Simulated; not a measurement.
# Ti2CuSb3: structure and electronic properties, part 4 of 4

Aim: for Ti2CuSb3, relax cell and atoms and see whether it has a gap, which orbitals make up the states near it and how charge is shared.

DFT r2SCAN, scalar-relativistic, plane waves, PAW.

## (7) Outcome

The summary covers parts 1 to 4. Changes of volume or cell count from the first structure of part 1.

```
                                                                quantity                                                                      value
                                                            relaxed cell  a = 3.790 Å, b = 3.790 Å, c = 8.251 Å, α = 90.00°, β = 90.00°, γ = 90.00°
                                                    space group (0.01 Å)                                                            P-4m2 (No. 115)
                                                                  volume                                                              19.76 Å³/atom
 formation energy (elements from runs with the same settings, not shown)                                                              -0.33 eV/atom
                                                                     gap                                                               none (metal)
                                               states at the Fermi level                                                       4.80 per eV per cell
                                                           Bader charges                                    Ti +1.29, Cu -0.26, Sb -0.84 to -0.62 e
step 5, run with dispersion d3bj, dr2_threshold 1.0e-09 (against step 4)                    -275.4 meV/atom; the pressure goes from 0.0 to -2.3 GPa
```

In words: Relaxation lowered the volume by 10.9 %. A change this large, from a start under high stress, points beyond the functional: the entry may be disordered, lack atoms or hold sites in another order than in this ordered cell, or the electronic state differs. There is no gap at this level. Of the projected weight within 0.25 eV of the Fermi level, the largest part is Ti 3d (74 %). Charge transfer between the atoms is strong (Bader charges up to 1.3 e). Spin-orbit coupling is left out, which matters for the bands of Sb.

Cost: 5 timed runs behind this (inputs of 6 atoms) took 37 s to 7.2 min of wall time each (median 3.6 min), on one thread of Arm Neoverse V1. Of these: r2SCAN single point (2 runs), 37 s to 7.2 min each; r2SCAN cell relaxation (2 runs), 3.6 to 7.2 min each. Launch command: `dft run input.yaml --threads 1 --pin off --max-ram 2560MiB --backend cpu --events-out ev --progress --plain --runs-dir out`. The times give a sense of scale, and aren't a controlled comparison. The hosts were shared, so the times are rough. The program was a development build.
